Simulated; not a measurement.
# CH₅PZn: inputs that go wrong

3 inputs were typed for CH₅PZn. Each is run as it stands; the log then has to tell whether the result can be used.

Computed with an electronic-structure code, Gaussian basis. Level: the settings change from run to run.

### 1 The geometry

The structure was relaxed beforehand with PBE0-D4 in a triple-zeta def2 set.

8 atoms, charge 0, spin multiplicity 1.

Atoms are counted from 1 here; the program's logs count them from 0.

Bond lengths: C1–Zn2 1.946 Å, C1–H4 1.093 Å, C1–H5 1.093 Å, C1–H6 1.093 Å, Zn2–P3 2.287 Å, P3–H7 1.424 Å, P3–H8 1.424 Å. Angles: Zn2–C1–H4 110.7°, Zn2–C1–H5 110.8°, Zn2–C1–H6 110.9°, H4–C1–H5 108.1°, H4–C1–H6 108.1°, H5–C1–H6 108.2°, C1–Zn2–P3 178.4°, Zn2–P3–H7 91.9°, Zn2–P3–H8 91.9°, H7–P3–H8 92.8°.

### 2 Try 1

Contents of in.yaml:

```yaml
crystal:
  periodic: [false, false, false]
  atoms:
    - {symbol: C, position_ang: [-0.967988, 1.279894, -0.613940]}
    - {symbol: Zn, position_ang: [0.057559, -0.092606, 0.309586]}
    - {symbol: P, position_ang: [1.241280, -1.683119, 1.449986]}
    - {symbol: H, position_ang: [-1.982356, 0.930261, -0.821607]}
    - {symbol: H, position_ang: [-0.497503, 1.540857, -1.564919]}
    - {symbol: H, position_ang: [-1.038527, 2.186539, -0.008067]}
    - {symbol: H, position_ang: [2.406355, -1.446565, 0.665821]}
    - {symbol: D, position_ang: [0.781190, -2.715261, 0.583141]}
basis:
  gaussian: {orbitals: x2c-TZVPPall, fitting: {mean_field: cc-pVTZ-jkfit}}
total_charge: 1
magnetization: {spin_polarized: true, initial_magnetization: 1}
hamiltonian: {xc: {name: PBE}, dispersion: d3bj}
scf: {lower_state_search: full}
```

The run is started by

```bash
dft run in.yaml --threads 2 --pin off --events-out ev --progress --plain --max-ram 4352MiB
```

Log:

```text
Error: YAML parse error: error: line 11 column 16: `D` is not an element symbol (H … Og, case-exact)
  --> <input>:11:16
   |
 9 |     - {symbol: H, position_ang: [-1.038527, 2.186539, -0.008067]}
10 |     - {symbol: H, position_ang: [2.406355, -1.446565, 0.665821]}
11 |     - {symbol: D, position_ang: [0.781190, -2.715261, 0.583141]}
   |                ^ `D` is not an element symbol (H … Og, case-exact)
12 | basis:
13 |   gaussian: {orbitals: x2c-TZVPPall, fitting: {mean_field: cc-pVTZ-jkfit}}
   |
```

It took 0.05 s on 2 threads of Arm Neoverse V1, shared host.

Diagnosis: The program refused the input. An element symbol is wrong. It also asks for charge 1 and multiplicity 2, another species or state than the molecule above. Cure: correct the symbol, and set charge and spin to those of the species named.

### 3 Try 2

Contents of in.yaml:

```yaml
crystal:
  periodic: [false, false, false]
  atoms:
    - {symbol: C, position_ang: [-0.967988, 1.279894, -0.613940]}
    - {symbol: Zn, position_ang: [0.057559, -0.092606, 0.309586]}
    - {symbol: P, position_ang: [1.241280, -1.683119, 1.449986]}
    - {symbol: H, position_ang: [-1.982356, 0.930261, -0.821607]}
    - {symbol: H, position_ang: [-0.497503, 1.540857, -1.564919]}
    - {symbol: H, position_ang: [-1.038527, 2.186539, -0.008067]}
    - {symbol: H, position_ang: [2.406355, -1.446565, 0.665821]}
    - {symbol: H, position_ang: [-0.917988, 1.279894, -0.563940]}
basis:
  gaussian: {orbitals: 6-31G}
hamiltonian: {xc: {name: wB97}}
output: {forces: true}
```

Launched as before.

Log, shortened:

```text
Functional definition: wB97
  name "wB97"
  cite "Chai & Head-Gordon, J. Chem. Phys. 128, 084106 (2008) doi:10.1063/1.2834918"
  cite "Becke, J. Chem. Phys. 107, 8554 (1997) doi:10.1063/1.475007"
[...]
  # The coefficients of nought are those of the uniform gas.
[...]
      + integral(e_c_pw_opposite_spin*poly(b97_u_opposite, 1, cos1, cos2, cos3, cos4))
711 factors; integrals over basis functions are off by at most 2.4e-4 eV
252 factors; integrals over basis functions are off by at most 1.1e-3 eV
[...]
mean field -57949.04777274 eV, -2129.5882263730 hartree, gradient 5.1e-5 eV, S^2 0.000000; 0 other end points of the search recorded, 0 dependent functions left out
[...]
reference -57949.04776204 eV, -2129.5882259796 hartree; 28, 28 occupied and 33, 33 virtual orbitals, 711 factors
Total energy: -57949.04776204 eV, -2129.5882259796 hartree
Atom 0 at    -0.967988     1.279894    -0.613940 Å, force -11263.781900     6.935890 -11264.343519 eV/Å
Atom 1 at     0.057559    -0.092606     0.309586 Å, force     1.074652    -1.446340     0.853280 eV/Å
Atom 2 at     1.241280    -1.683119     1.449986 Å, force    -1.443192     1.019046    -0.395009 eV/Å
Atom 3 at    -1.982356     0.930261    -0.821607 Å, force     2.626705     0.896773     0.412960 eV/Å
Atom 4 at    -0.497503     1.540857    -1.564919 Å, force    -1.316508    -0.608863     2.041230 eV/Å
Atom 5 at    -1.038527     2.186539    -0.008067 Å, force    -0.191548    -1.631414    -1.587819 eV/Å
Atom 6 at     2.406355    -1.446565     0.665821 Å, force     0.563526     0.120459    -0.408489 eV/Å
Atom 7 at    -0.917988     1.279894    -0.563940 Å, force 11262.468266    -5.285550 11263.427367 eV/Å
Dipole moment:    -1.284849     1.864288    -1.312328 e Å
```

It took 4.3 s on 2 threads of Arm Neoverse V1, shared host.

Diagnosis: The run converged, but a converged run isn't a right one. One atom was put on top of another. The shortest distance is 0.07 Å (C1–H8), against 1.09 Å in the relaxed molecule. Its energy is no property of the relaxed molecule. Cure: restore the atom's position.

### 4 Try 3

Contents of in.yaml:

```yaml
crystal:
  periodic: [false, false, false]
  atoms:
    - {symbol: C, position_ang: [-1.072023, 1.363115, -0.666171]}
    - {symbol: Zn, position_ang: [-0.063787, 0.062354, 0.299454]}
    - {symbol: P, position_ang: [1.242884, -1.730432, 1.243805]}
    - {symbol: H, position_ang: [-1.918759, 0.775878, -0.693101]}
    - {symbol: H, position_ang: [-0.421648, 1.701649, -1.513431]}
    - {symbol: H, position_ang: [-1.087950, 2.430387, 0.285878]}
    - {symbol: H, position_ang: [2.232781, -1.331524, 0.889493]}
    - {symbol: H, position_ang: [0.909286, -2.615997, 0.431837]}
basis:
  gaussian: {orbitals: cc-pVTZ-PP}
hamiltonian: {xc: {name: PBE0-DH}}
```

Same command.

Log:

```text
Functional definition: PBE0-DH
  name "PBE0-DH"
  cite "Brémond & Adamo, J. Chem. Phys. 135, 024106 (2011) doi:10.1063/1.3604569"
  cite "Perdew, Burke & Ernzerhof, Phys. Rev. Lett. 77, 3865 (1996) doi:10.1103/PhysRevLett.77.3865"
  parameter a = 1/2
  parameter c = 1/8
  exchange = (1 - a)*pbe_x + a*exact_x
  correlation = (1 - c)*pbe_c + c*(mp2_os + mp2_ss)
Error: <dir> the basis set cc-pVTZ-PP has no functions for C
```

Run time: 0.05 s. Hardware: 2 threads of Arm Neoverse V1, shared host.

What is wrong: The program refused the input. The basis set is misnamed or doesn't suit the job. Its coordinates are also moved off the relaxed structure. Cure: name an orbital basis set that the library holds for every element here.

### 5 Summary

| try | level | ended | cause | time |
| --- | --- | --- | --- | --- |
| 1 | PBE/x2c-TZVPPall | refused | an element symbol is wrong | 0.05 s |
| 2 | wB97/6-31G | converged | one atom was put on top of another | 4.3 s |
| 3 | PBE0-DH/cc-pVTZ-PP | refused | the basis set is misnamed or doesn't suit the job | 0.05 s |

2 refused, 1 converged. A refusal costs next to no computing time. The dangerous case is the input that converges on a wrong geometry, charge, spin, basis or grid: often only a look at the input shows it.
